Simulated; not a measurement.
# MnSb (P6_3/mmc): bands and what follows from them

Aim: the bands of MnSb (P6_3/mmc) near the Fermi level, with what follows from them: the Fermi surface and transport coefficients.

Method: DFT PBE, scalar-relativistic, plane waves, PAW.

1 further run of the same task is left out (set aside as unsound or not needed).

## 1. The system as given

Symmetry: P6_3/mmc, No. 194, hexagonal system. Conventional cell: a = 4.130 Å, b = 4.130 Å, c = 5.800 Å, α = 90.00°, β = 90.00°, γ = 120.00°. Around Mn (site symmetry -3m) lie 6 Sb at 2.79 Å and 2 Mn at 2.90 Å. Sb (site symmetry -6m2) has 6 Mn at 2.79 Å in its first shell of neighbours.

As a file:

```
Mn Sb
1.0
     4.13000    0.00000    0.00000
    -2.06500    3.57668    0.00000
     0.00000    0.00000    5.80000
Mn Sb
2 2
Direct
  0.00000 0.00000 0.00000
  0.00000 0.00000 0.50000
  0.33333 0.66667 0.25000
  0.66667 0.33333 0.75000
```

The cell is the deposited one, not relaxed. At PBE, an earlier run found -2.84 GPa for this cell of 21.419 Å³/atom (10×10×6 mesh), metallic, spin moments in the atoms' spheres Mn 3.43; Sb -0.12 μB.

## 2. Bands on a fine mesh, Fermi surface

Contents of input.yaml:

```yaml
crystal:
  lattice:
    - [4.1299975144, 0.0, 0.0]
    - [-2.0649987572, 3.576682765, 0.0]
    - [0.0, 0.0, 5.7999994997]
  atoms:
    - { symbol: Mn, position: [0.0, 0.0, 0.0], spin: 3.77 }
    - { symbol: Mn, position: [0.0, 0.0, 0.5], spin: 3.77 }
    - { symbol: Sb, position: [0.3333333333, 0.6666666667, 0.25] }
    - { symbol: Sb, position: [0.6666666667, 0.3333333333, 0.75] }
basis:
  ecutwfc: 420
  ecutrho_ratio: 4
kpoints:
  mp_grid: { grid: [10, 10, 6] }
hamiltonian:
  xc: pbe
scf:
  occupations: { method: gaussian, width: 0.05 }
  lower_state_search: "off"
output:
  forces: true
  stress: true
  eigenvalues: true
  populations: true
  eigenstates:
    nscf_kmesh: { grid: [12, 12, 8] }
    de_dk: true
    e_range: [-2.5, 2.5]
  write_density: true
  write_potential: true
  elf: true
  volumetric_format: npy
magnetization:
  spin_polarized: true
checkpoint:
  read: start.run
  write: ck
  compress: false
  write_wavefunctions: false
  write_every: 100000
```

The run starts from a saved state of the same cell, the folder start.run.

Launch:

```bash
$ dft run input.yaml --threads 4 --pin off --max-ram 9216MiB --backend cpu --events-out ev --progress --plain --runs-dir out
```

Output:

```text
Warning: checkpoint.read: spin seed differs: saved 406653555f1c…, current 4a1dcb846357…; the loaded state replaces the seed-built initial guess (but the starting_ns of a DFT+U solve that opens without the state's occupation matrices), so the run may converge into the producing seed's basin, or, where the symmetry group that follows from this deck's starting moments and starting_ns does not hold the saved magnetisation, lose that magnetisation at its first build. Where atoms have moved since the state was saved, this difference can also decide whether moments are moved with them. A self-consistent run of this deck without the state starts from its starting moments and, under a DFT+U term, its starting_ns
Warning: RAYON_NUM_THREADS=4 ignored (pool sized by the plan → 4); use --threads N
Engine: dft, x86_64-unknown-linux-gnu
Pseudopotentials: kind: paw
Pseudopotential: Mn, paw, valence charge 15, recommended cutoff 420 eV (normal), Mn.paw
Pseudopotential: Sb, paw, valence charge 15, recommended cutoff 420 eV (normal), Sb.paw
Functional definition: PBE
  parameter kappa = 0.804
  parameter beta = 0.06672455060314922
  exchange = pbe_x(kappa = kappa, mu = beta*pi^2/3)
  correlation = pbe_c(beta = beta)
Crystal: 4 atoms, lattice volume = 85.676 Å³
Basis set: ecut = 420 eV, 1651 PW (Γ), exchange–correlation on 60×60×80 points (8 copies of the dense FFT grid, shifted against one another)
Bands: 41, of which v1, the nominal top of the filled ones, is band 30 counted from 1 (29 counted from 0)
Symmetry: 24 space group operations
Space group: P63/mmc (ITA 194), of the structure as read, at distance tolerance 4.4e-5 Å
Magnetic group: BNS 194.263 (UNI 1493), of the structure as read, at distance tolerance 4.4e-5 Å
k-points: 56 of 600
Non-local potential: Mn, projectors of the file, l = 0: 3, l = 1: 2, l = 2: 3, l = 3: 1
Non-local potential: Sb, projectors of the file, l = 0: 2, l = 1: 2, l = 2: 2, l = 3: 2
PAW form: soft (Blöchl's): semilocal exchange-correlation on the pseudo side does not see the compensation charge
PAW one-centre angular grid: Mn, 590 points (default); XC on 64 Gauss nodes
PAW one-centre angular grid: Sb, 590 points (default); XC on 64 Gauss nodes
Initial density: read from a saved state, or passed on in memory by an earlier SCF of this step, an earlier step, the calling program or the single point that the run made first
Stability of the state it starts from, as read at its close in the collinear treatment: not read negative (Ritz values of 1 − χ₀K, real part plus size of imaginary part, from 0.71 to 1.1, by its mixing steps under the symmetry group of the SCF that read it); its run was given moments
Starting moments: Σ|m| = 7.54 μB on 2 of 4 sites; this step starts from the density that it was given
Initial wavefunctions: pseudopotential atomic-orbital guess
Functional: x = pbe(κ = 0.804, μ = 0.2195149727645171), c = pbe(β = 0.06672455060314922)
iter 1 solved again at ethr=1.68e-7 eV; its pass at ethr=3.10e-3 eV (dr2=1.01e-4 eV) is discarded
SCF iter   1: F=—  HF=-20766.651052 eV  |F-HF|=—  |Δ(HF+E_count)|=         —  Δρ=1.82e-6 (↑1.07e-6 ↓1.82e-6)  dr2=9.87e-9  dr2_m=1.30e-10  M=6.694 μB ∫|m|=7.560 μB  β_m=0.30  ethr=1.68e-7  ⟨swp⟩=3.1  Hψ=30611  notcnv=0
eigensolver tolerance schedule: the retry pair's looser diagonalisation over-reported the residual by 10205.02 of it (diagonalisation noise at 1.23 of the residual, at the tolerance the schedule requests for it); recorded, not acted on — ethr = c·dr2/N_el stays at c = 1.0e-1
preconditioner: auto → Kerker (q_TF=auto, 2.571 Å⁻¹)  [metal: Δε(μ)=0.002 eV  Ē_g=7.393 eV  σ=0.050 eV  W_gap=0.03  n_scr=22 (ndim 8)  ℏωp=19.7 eV  f_vac=0.003  D(μ)=1.88/eV (n_scr^D=8)]
spin=Collinear: Kerker preconditioning applied to the charge; magnetization (m = ρ↑ − ρ↓) channel mixes plain (no charge-response kernel on spin).
SCF iter   2: F=—  HF=-20766.651051 eV  |F-HF|=—  |Δ(HF+E_count)|=   6.71e-7  Δρ=5.10e-7 (↑4.23e-7 ↓5.10e-7)  dr2=4.88e-10  dr2_m=1.11e-10  M=6.694 μB ∫|m|=7.560 μB  β_m=0.33  ethr=1.64e-11  ⟨swp⟩=3.0  Hψ=10703  notcnv=0
SCF iter   3: F=—  HF=-20766.651051 eV  |F-HF|=—  |Δ(HF+E_count)|=  5.82e-11  Δρ=4.30e-7 (↑2.32e-7 ↓4.30e-7)  dr2=3.93e-10  dr2_m=4.59e-11  M=6.694 μB ∫|m|=7.560 μB  β_m=0.51  ethr=1.00e-12  ⟨swp⟩=1.2  Hψ=4620  notcnv=0
SCF iter   4: F=—  HF=-20766.651051 eV  |F-HF|=—  |Δ(HF+E_count)|=  4.37e-11  Δρ=1.33e-7 (↑1.33e-7 ↓9.32e-8)  dr2=3.94e-11  dr2_m=8.17e-13  M=6.694 μB ∫|m|=7.560 μB  β_m=0.71  ethr=1.00e-12  ⟨swp⟩=1.1  Hψ=4605  notcnv=0
SCF iter   5: F=-20766.651051 eV  HF=-20766.651051 eV  |F-HF|=3.64e-12  |Δ(HF+E_count)|=  1.46e-11  Δρ=5.13e-8 (↑4.65e-8 ↓5.13e-8)  dr2=9.45e-12  dr2_m=4.40e-14  M=6.694 μB ∫|m|=7.560 μB  ethr=1.00e-12  ⟨swp⟩=5.8  Hψ=17514  notcnv=0
SCF 1 converged in 5 iterations: F = -20766.651051 eV  dr2 = 9.45e-12
NSCF: frozen V_eff on 95 k-points
SCF converged after 5 iterations
Magnetization: 6.6942 μB (33.3471 up, 26.6529 down)
Absolute magnetization: 7.5670 μB (∫|ρ↑−ρ↓|, with the PAW one-centre terms)
Spin contamination: 0.3245 ħ² per cell (⟨S²⟩ above its minimum at these occupations)
Per-site moments (μB) at R_I (Å): [(3.4255785477717913, 1.1511725918713778), (3.4255785477717873, 1.1511725918713778), (-0.12305599537182474, 1.1511725918713778), (-0.12305599537182427, 1.1511725918713778)]
Free energy (F): -20766.651051 eV
Harris-Foulkes:  -20766.651051 eV  (|F-HF|=3.64e-12)
Internal energy: -20766.648701 eV  (E = F + TS)
E sigma→0 (E₀):  -20766.649876 eV
Entropy (-TS):   -0.002350 eV (-0.588 meV/atom)
Fermi energy:    12.181281 eV
--- Per-component energies (eV) ---
  E_band       = -831.830309
  E_kinetic    = 1019.829712
  E_local      = -7386.541166  (includes V_loc(G=0)·N_el)
  E_nonlocal   = 1222.168334
  E_hartree    = 3198.831964
  E_xc         = -501.264383
  E_vxc        = -479.672667  (∫ρ·V_xc dr)
  E_paw        = -11762.454750  (= ΣΔE_a)
  E_vpaw       = -1605.278294  (= ΣTr[D̂ρ^β])
  E_aug_tail   = -0.000022  (compensation charges beyond the density's cutoff)
  E_ewald      = -6557.218390
  E_smearing   = -0.002350  (= −TS)
  E_closure    = 0.000000  (closes the sum)
  Σ components = -20766.651051   (vs F -20766.651051, Δ=0.00e0)
--- Forces (eV/Å), atoms counted from 1 ---
  atom   1  Mn     0.00000000     0.00000000    -0.00000000
  atom   2  Mn     0.00000000     0.00000000     0.00000000
  atom   3  Sb     0.00000000    -0.00000000    -0.00000000
  atom   4  Sb    -0.00000000     0.00000000     0.00000000
  max |Σ_I F_I| component: 1.73e-18 eV/Å
--- Stress (GPa, compression-positive) ---
       -2.239809      -0.000000       0.000000
       -0.000000      -2.239809      -0.000000
        0.000000      -0.000000      -4.050570
  P = ⅓ Tr σ = -2.8434 GPa (-28.434 kbar)
--- Band table (eV; the first three rows and the last of 112) ---
  k-point 0 ↑: bands = ["-68.9103", "-68.9037", "-37.7521", "-37.7521", "-37.7449", "-37.7449", "-37.5312", "-37.4538", "-16.6926", "-16.6926", "-16.6709", "-16.6701", "-16.6701", "-16.6695", "-16.6593", "-16.6593", "-16.6581", "-16.6581", "0.5851", "3.5533", "6.5031", "8.2995", "8.2995", "8.9349", "9.2496", "9.2496", "9.5423", "9.5423", "10.2778", "10.2778", "11.6191", "12.6839", "12.6839", "14.4781", "14.4781", "14.7548", "15.2325", "16.5450", "17.8411", "17.8411", "19.4100"]
  k-point 1 ↑: bands = ["-68.9098", "-68.9042", "-37.7516", "-37.7516", "-37.7453", "-37.7453", "-37.5260", "-37.4590", "-16.6914", "-16.6914", "-16.6723", "-16.6723", "-16.6708", "-16.6695", "-16.6585", "-16.6585", "-16.6579", "-16.6579", "0.7015", "3.1238", "7.0650", "8.3701", "8.3701", "8.9993", "9.2943", "9.2943", "9.4558", "9.4558", "10.1357", "10.1357", "11.4962", "12.9098", "12.9098", "13.9670", "14.4340", "14.4340", "15.4473", "16.9579", "17.7236", "17.7236", "18.8741"]
  k-point 2 ↑: bands = ["-68.9086", "-68.9054", "-37.7503", "-37.7503", "-37.7467", "-37.7467", "-37.5119", "-37.4732", "-16.6879", "-16.6879", "-16.6773", "-16.6773", "-16.6705", "-16.6698", "-16.6575", "-16.6575", "-16.6574", "-16.6574", "1.0463", "2.3360", "8.1647", "8.5729", "8.5729", "9.1258", "9.2079", "9.2079", "9.4219", "9.4219", "9.8640", "9.8640", "11.2968", "12.6196", "13.4110", "13.4110", "14.2690", "14.2690", "16.0204", "17.2328", "17.5655", "17.5655", "18.1092"]
  k-point 55 ↓: bands = ["-65.2523", "-65.2523", "-34.1114", "-34.1114", "-34.1109", "-34.1109", "-34.0144", "-34.0144", "-16.7133", "-16.7133", "-16.7084", "-16.7084", "-16.6912", "-16.6912", "-16.6838", "-16.6838", "-16.6818", "-16.6818", "2.9601", "2.9601", "7.6071", "7.6071", "8.3341", "8.3341", "10.8718", "10.8718", "12.6139", "12.6139", "12.9022", "12.9022", "13.2054", "13.2054", "13.6063", "13.6063", "16.1110", "16.1110", "18.1285", "18.1285", "19.1608", "19.1608", "20.3074"]
--- Löwdin populations: 4 sites ---
  site symbol       q [e]    m [muB]
     0     Mn     14.3794     3.5911
     1     Mn     14.3794     3.5911
     2     Sb     15.4486    -0.2557
     3     Sb     15.4486    -0.2557
  spilling = 0.005736 (of n_electrons = 60.000000)
--- Fermi surface from the table of eigenstates, both spin states counted (twice the sheets' area in a run without spin) ---
  How far the three rows differ hints at the mesh's error and does not bound it.
  reading                E - E_F (eV)   area (Å⁻²)  resistivity times mean free path along x, y, z (Ω·m²), under one mean free path over the surface
  by tetrahedra               -0.0196       21.847  1.6666e-15  1.6666e-15  1.0595e-15
  by the states' slopes  not read: the table lacks a row of a band that the level cuts (widen output.eigenstates.e_range, raise output.eigenstates.top_band)
  on every second point       -0.0501       18.833  1.7683e-15  1.7683e-15  1.3946e-15
```

It took 5.4 s on 4 threads of Intel Xeon 6975P-C (Granite Rapids), shared host; peak memory 0.77 GiB.

Result: volume 21.419 Å³/atom, pressure -2.84 GPa, a metal on this mesh, spin moments in the atoms' spheres Mn 3.43; Sb -0.12 μB.

Bands that cross the Fermi level on the 12×12×8 mesh (edges cut at 2.5 eV from it):

```
spin  band  lowest (eV)  highest (eV)
down    27        -1.05          0.53
  up    32        -2.20          0.96
  up    33        -1.89          1.74
  up    34        -1.74          2.30
  up    35        -0.01          2.43
```

Density in a lattice plane of the grid's cell (edges 4.13 and 5.80 Å, at 0.000 of the third edge), which holds Mn.

Ten even steps from ' ' (0.12 e/Å³) to '@' (28.56 e/Å³):
```
**==::                          ::==
....                              ..
                                    
                                    
                                    
                                    
                                    
....                              ..
**==::                          ::==
@@**--                          --**
**==::                          ::==
....                              ..
                                    
                                    
                                    
                                    
                                    
....                              ..
**==::                          ::==
@@##--                          --##
```
Columns run along the first of these edges and rows up along the second, over one cell in 18 and 20 even steps from the bottom left corner. Atoms in the plane (fractional): Mn at (0.00, 0.00), Mn at (0.00, 0.50).

ELF in the same plane.

Ten even steps from '0' (0.16) to '9' (0.90):
```
885200122222100258
542001233333210024
100013444444431000
001134443334443110
122334443334443322
001134443334443110
100013444444431000
542001233333210024
885200122222100258
996300011111000369
885200122222100258
542001233333210024
100013444444431000
001134443334443110
122334443334443322
001134443334443110
100013444444431000
542001233333210024
885200122222100258
997300011111000379
```
Columns run along the first of these edges and rows up along the second, over one cell in 18 and 20 even steps from the bottom left corner. Atoms in the plane (fractional): Mn at (0.00, 0.00), Mn at (0.00, 0.50).

Both are smooth fields of the valence electrons: close to the nuclei they are not physical.

Spin density (up less down) in a lattice plane of the grid's cell (edges 4.13 and 5.80 Å, at 0.000 of the third edge), which holds Mn.

Ten even steps from '0' (-0.02 e/Å³) to '9' (7.00 e/Å³):
```
541000000000000014
110000000000000001
000000000000000000
000000000000000000
000000000000000000
000000000000000000
000000000000000000
110000000000000001
541000000000000014
962000000000000026
541000000000000014
110000000000000001
000000000000000000
000000000000000000
000000000000000000
000000000000000000
000000000000000000
110000000000000001
541000000000000014
973100000000000137
```
Columns run along the first of these edges and rows up along the second, over one cell in 18 and 20 even steps from the bottom left corner. Atoms in the plane (fractional): Mn at (0.00, 0.00), Mn at (0.00, 0.50).

Maxima of ELF outside the ion cores: 0.61 beside Sb, off the lines to its neighbours, 1.4 Å from Sb; 0.56 on the Sb–Mn line, 1.3 Å from Sb.

ELF in the plane through atom 1 (Mn) and two of its nearest Sb neighbours, 7.2 Å on a side, that atom in the middle and its first bond to the right.

Values, 10 rows by 13 columns:
```
0.37 0.37 0.51 0.30 0.34 0.49 0.34 0.34 0.49 0.34 0.13 0.25 0.18
0.52 0.46 0.39 0.19 0.41 0.33 0.00 0.01 0.37 0.37 0.44 0.89 0.57
0.22 0.25 0.15 0.10 0.31 0.46 0.31 0.33 0.46 0.31 0.17 0.30 0.17
0.49 0.46 0.45 0.41 0.26 0.28 0.31 0.35 0.28 0.39 0.51 0.52 0.52
0.35 0.04 0.11 0.44 0.32 0.35 0.74 0.38 0.31 0.43 0.10 0.05 0.35
0.35 0.05 0.10 0.43 0.31 0.38 0.74 0.35 0.32 0.44 0.11 0.04 0.35
0.52 0.52 0.51 0.39 0.28 0.35 0.31 0.28 0.26 0.41 0.45 0.46 0.49
0.17 0.30 0.17 0.31 0.46 0.33 0.31 0.46 0.31 0.10 0.15 0.25 0.22
0.57 0.89 0.44 0.37 0.37 0.01 0.00 0.33 0.41 0.19 0.39 0.46 0.52
0.18 0.25 0.13 0.34 0.49 0.34 0.34 0.49 0.34 0.30 0.51 0.37 0.37
```
Atoms in the plane (Å from the middle): Sb (0.3, 2.8), Sb (2.8, 0.0), Mn (3.1, 2.8), Sb (-2.8, 0.0), Sb (-0.3, -2.8), Mn (0.0, 0.0), Mn (-3.1, -2.8).

(Continued in part 2 of 2.)
